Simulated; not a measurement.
# Na: response to strain

Na is deformed so: equal xx and yy strain of -2 %. What stress and forces result, by LAPW, PAW and all-electron datasets made for the crystal?

Program: an electronic-structure code. Level of theory: DFT LDA, scalar-relativistic. These are calculated values, not measurements.

### 1 The starting structure

Symmetry: P6_3/mmc, No. 194, hexagonal system. The conventional cell has a = 3.767 Å, b = 3.767 Å, c = 6.154 Å, α = 90.00°, β = 90.00°, γ = 120.00°. Around Na (site symmetry -6m2) lie 12 Na at 3.77 Å.

Structure file:

```cif
data_structure
_symmetry_space_group_name_H-M 'P6_3/mmc'
_symmetry_Int_Tables_number 194
_cell_length_a 3.7670
_cell_length_b 3.7670
_cell_length_c 6.1540
_cell_angle_alpha 90.000
_cell_angle_beta 90.000
_cell_angle_gamma 120.000
_cell_volume 75.63
loop_
_atom_site_label
_atom_site_type_symbol
_atom_site_symmetry_multiplicity
_atom_site_Wyckoff_symbol
_atom_site_fract_x
_atom_site_fract_y
_atom_site_fract_z
_atom_site_occupancy
Na1 Na 2 c 0.33333 0.66667 0.25000 1
```

The file gives the conventional cell by its symmetry; the runs use the cell typed in the input.

Atoms are numbered in the order of the input: Na1, Na2.

### 2 After the deformation

Space group P6_3/mmc before, P6_3/mmc after.

### 3 Full-potential LAPW

Input file input.yaml:

```yaml
crystal:
  lattice:
    - [3.6916609776, 0.0, 0.0]
    - [-1.8458304888, 3.1970721888, 0.0]
    - [0.0, 0.0, 6.154]
  atoms:
    - { symbol: Na, position: [0.3333333333, 0.6666666667, 0.25] }
    - { symbol: Na, position: [0.6666666667, 0.3333333333, 0.75] }
kpoints:
  mp_grid: { grid: [11, 11, 6] }
  band_path:
    path:
      - [0.0, 0.0, 0.0]
      - [0.5, 0.0, 0.0]
      - [0.3333333333, 0.3333333333, 0.0]
      - [0.0, 0.0, 0.0]
      - [0.0, 0.0, 0.5]
      - [0.5, 0.0, 0.5]
      - [0.3333333333, 0.3333333333, 0.5]
      - [0.0, 0.0, 0.5]
      - [0.5, 0.0, 0.5]
    npoints: 5
scf:
  occupations: { method: fermi_dirac, width: 0.05 }
hamiltonian:
  xc: lda
  pseudopotentials: { kind: all_electron, lapw: { basis_error: 0.0005 } }
output:
  forces: true
  stress: true
  eigenvalues: true
```

On the command line:

```bash
$ dft run input.yaml --threads 1 --pin off --max-ram 3072MiB --backend cpu --events-out ev --progress --plain --runs-dir out
```

Standard output, cut to the lines that bear on the results:

```text
LAPW: plane waves up to 4.735 Å⁻¹, error target 5.0e-4 eV per atom; small_component_spin mean_spin; Na in spheres of 1.846 Å, 9 of its electrons in bands, Dirac shells []
[...]
Pseudopotentials: kind: all_electron
Pseudopotential: Na, LAPW, valence charge 9, Koelling and Harmon's equation, gaussian nucleus
Functional definition: SPW92
[...]
Crystal: 2 atoms, lattice volume = 72.633 Å³
Basis set: ecut = 85.41839521834443 eV, 135 PW (Γ), exchange–correlation at level 2
Bands: 13, of which v1, the nominal top of the filled ones, is band 9 counted from 1 (8 counted from 0)
Symmetry: 24 space group operations
Space group: P63/mmc (ITA 194), of the structure as read, at distance tolerance 4.2e-5 Å
k-points: 64 of 726
[...]
SCF iter   1: F=—  HF=-8800.635951 eV  |F-HF|=—  |Δ(HF+E_count)|=         —  Δρ=1.72e-3  dr2=2.71e-3  ethr=1.50e-5  ⟨swp⟩=4.2  Hψ=6601  notcnv=0
[...]
SCF iter   7: F=-8800.632409 eV  HF=-8800.632409 eV  |F-HF|=3.94e-9  |Δ(HF+E_count)|=   1.03e-7  Δρ=2.87e-6  dr2=1.09e-8  ethr=8.99e-10  ⟨swp⟩=2.9  Hψ=2604  notcnv=0
[...]
NSCF: frozen V_eff on 41 k-points
SCF converged after 7 iterations
Free energy (F): -8800.632409 eV
[...]
E sigma→0 (E₀):  -8800.627630 eV
Entropy (-TS):   -0.009558 eV (-4.779 meV/atom)
Fermi energy:    1.524766 eV
[...]
--- Forces (eV/Å), atoms counted from 1 ---
  atom   1  Na     0.00000000     0.00000000     0.00000000
  atom   2  Na     0.00000000    -0.00000000     0.00000000
[...]
--- Stress (GPa, compression-positive) ---
       -0.679581       0.000000       0.000000
        0.000000      -0.679581       0.000000
        0.000000       0.000000      -0.585181
  P = ⅓ Tr σ = -0.6481 GPa (-6.481 kbar)
--- Band table (eV; the first three rows and the last of 64) ---
  k-point 0: bands = ["-50.9532", "-50.9513", "-23.4722", "-23.4416", "-23.4416", "-23.4369", "-23.4369", "-23.4359", "-1.8193", "1.9964", "2.3125", "11.7363", "11.7363"]
[...]
```

Wall time 4.9 s (1 thread of Arm Neoverse V1, shared host); peak memory 0.22 GiB.

In short: pressure -0.65 GPa; no gap.

### 4 PAW with frozen cores

Input file input.yaml:

```yaml
crystal:
  lattice:
    - [3.6916609776, 0.0, 0.0]
    - [-1.8458304888, 3.1970721888, 0.0]
    - [0.0, 0.0, 6.154]
  atoms:
    - { symbol: Na, position: [0.3333333333, 0.6666666667, 0.25] }
    - { symbol: Na, position: [0.6666666667, 0.3333333333, 0.75] }
kpoints:
  mp_grid: { grid: [11, 11, 6] }
scf:
  occupations: { method: fermi_dirac, width: 0.05 }
hamiltonian:
  xc: lda
  pseudopotentials: { kind: paw }
output:
  forces: true
  stress: true
  eigenvalues: true
  efg: { contact_densities: true }
```

On the command line:

```bash
$ dft run input.yaml --threads 1 --pin off --max-ram 3072MiB --backend cpu --events-out ev --progress --plain --runs-dir out
```

Standard output, cut to the lines that bear on the results:

```text
[...]
Pseudopotentials: kind: paw
Pseudopotential: Na, paw, valence charge 9, recommended cutoff 420 eV (normal)
[... 1 set-up line as earlier in the session ...]
[...]
Crystal: 2 atoms, lattice volume = 72.633 Å³
Basis set: ecut = 420 eV, 1401 PW (Γ)
Bands: 13, of which v1, the nominal top of the filled ones, is band 9 counted from 1 (8 counted from 0)
[... 2 set-up lines as earlier in the session ...]
k-points: 64 of 726
[...]
SCF iter   1: F=—  HF=-2933.210726 eV  |F-HF|=—  |Δ(HF+E_count)|=         —  Δρ=5.18e-3  dr2=8.07e-3  ethr=1.77e-3  ⟨swp⟩=4.3  Hψ=4293  notcnv=0
[...]
SCF iter   7: F=-2933.203327 eV  HF=-2933.203327 eV  |F-HF|=5.78e-9  |Δ(HF+E_count)|=   1.40e-7  Δρ=3.53e-6  dr2=5.00e-9  ethr=5.56e-10  ⟨swp⟩=4.2  Hψ=2590  notcnv=0
[...]
SCF converged after 7 iterations
Free energy (F): -2933.203327 eV
[...]
Fermi energy:    1.674654 eV
[...]
--- Forces (eV/Å), atoms counted from 1 ---
  atom   1  Na    -0.00000000     0.00000000     0.00000000
  atom   2  Na    -0.00000000    -0.00000000     0.00000000
[...]
--- Stress (GPa, compression-positive) ---
       -0.678393      -0.000000       0.000000
       -0.000000      -0.678393       0.000000
        0.000000       0.000000      -0.584025
  P = ⅓ Tr σ = -0.6469 GPa (-6.469 kbar)
--- PAW observables at the nuclei: V_zz in 10²¹ V/m², potentials from the cell's mean, atoms counted from 1 ---
  atom   1  Na V_zz =    -0.064208   η = 0.0000   by run symmetry: allowed
            electrostatic potential = -970.929605 V   contact ρ = 5839.208942 e/Å³
  atom   2  Na V_zz =    -0.064208   η = 0.0000   by run symmetry: allowed
            electrostatic potential = -970.929605 V   contact ρ = 5839.208942 e/Å³
--- Band table (eV; the first three rows and the last of 64) ---
  k-point 0: bands = ["-50.8039", "-50.8020", "-23.3289", "-23.2984", "-23.2984", "-23.2937", "-23.2937", "-23.2927", "-1.6697", "2.1470", "2.4618", "11.8883", "11.8883"]
[...]
```

Wall time 3.1 s (1 thread of Arm Neoverse V1, shared host); peak memory 0.33 GiB.

Read from it: pressure -0.65 GPa; no gap; Vzz Na1 -0.06 (η = 0.00) (10²¹ V/m²).

### 5 All-electron PAW on datasets made for the crystal

Edit input.yaml of step 4 so:

```diff
@@ -14,3 +14,3 @@
   xc: lda
-  pseudopotentials: { kind: paw }
+  pseudopotentials: { kind: all_electron, datasets: crystal }
 output:
```

On the command line:

```bash
$ dft run input.yaml --threads 1 --pin off --max-ram 3072MiB --backend cpu --events-out ev --progress --plain --runs-dir out
```

Standard output, cut to the lines that bear on the results:

```text
[...]
[... 1 set-up line as earlier in the session ...]
Pseudopotential: Na, paw, valence charge 9, recommended cutoff 160 eV (normal), Koelling and Harmon's equation, gaussian nucleus
[... 1 set-up line as earlier in the session ...]
[...]
Crystal: 2 atoms, lattice volume = 72.633 Å³
Basis set: ecut = 160 eV, 337 PW (Γ)
Bands: 13, of which v1, the nominal top of the filled ones, is band 9 counted from 1 (8 counted from 0)
[... 2 set-up lines as earlier in the session ...]
k-points: 64 of 726
[...]
SCF iter   1: F=—  HF=-8800.652160 eV  |F-HF|=—  |Δ(HF+E_count)|=         —  Δρ=4.46e-3  dr2=2.35e-2  ethr=1.33e-4  ⟨swp⟩=5.4  Hψ=5963  notcnv=0
[...]
SCF iter   8: F=-8800.632826 eV  HF=-8800.632826 eV  |F-HF|=5.74e-9  |Δ(HF+E_count)|=   1.50e-7  Δρ=3.61e-6  dr2=1.79e-8  ethr=2.04e-9  ⟨swp⟩=2.9  Hψ=1509  notcnv=0
[...]
SCF converged after 8 iterations
[...]
--- Forces (eV/Å), atoms counted from 1 ---
  atom   1  Na    -0.00000000     0.00000000     0.00000000
  atom   2  Na    -0.00000000    -0.00000000     0.00000000
[...]
--- Stress (GPa, compression-positive) ---
       -0.681259       0.000000       0.000000
        0.000000      -0.681259       0.000000
        0.000000       0.000000      -0.587038
  P = ⅓ Tr σ = -0.6499 GPa (-6.499 kbar)
--- PAW observables at the nuclei: V_zz in 10²¹ V/m², potentials from the cell's mean, atoms counted from 1 ---
  atom   1  Na V_zz =    -0.069016   η = 0.0000   by run symmetry: allowed
            electrostatic potential = -968.935895 V   contact ρ = 5841.994849 e/Å³
  atom   2  Na V_zz =    -0.069016   η = 0.0000   by run symmetry: allowed
            electrostatic potential = -968.935895 V   contact ρ = 5841.994849 e/Å³
--- Band table (eV; the first three rows and the last of 64) ---
  k-point 0: bands = ["-50.9537", "-50.9517", "-23.4727", "-23.4421", "-23.4421", "-23.4373", "-23.4373", "-23.4364", "-1.8193", "1.9964", "2.3125"]
[...]
```

Wall time 5.1 s (1 thread of Arm Neoverse V1, shared host); peak memory 0.29 GiB.

Read from it: pressure -0.65 GPa; no gap; Vzz Na1 -0.07 (η = 0.00) (10²¹ V/m²).

### 6 Side by side

Stress (GPa, compression positive):

```
          method     xx     yy     zz    yz    xz    xy
            LAPW  -0.68  -0.68  -0.59  0.00  0.00  0.00
             PAW  -0.68  -0.68  -0.58  0.00  0.00  0.00
crystal datasets  -0.68  -0.68  -0.59  0.00  0.00  0.00
```

| method | pressure (GPa) | Vzz Na1 (10²¹ V/m²) | SCF cycles, all passes |
| --- | --- | --- | --- |
| LAPW | -0.65 | – | 7 |
| PAW | -0.65 | -0.06 | 7 |
| crystal datasets | -0.65 | -0.07 | 8 |

### 7 Outcome

| quantity | value |
| --- | --- |
| pressure | LAPW -0.65, PAW -0.65, crystal datasets -0.65 GPa |
| largest shear or deviatoric stress (LAPW) | 0.06 GPa |

**Reading.** The largest part of the stress beyond the pressure is 0.06 GPa in size, in the zz component; the atoms are carried along and not relaxed. No run of the undeformed cell stands beside it, so the pressure holds what the given cell had before the change. PAW: stress within 0.01 GPa of LAPW. Crystal datasets: stress within 0.01 GPa of LAPW.
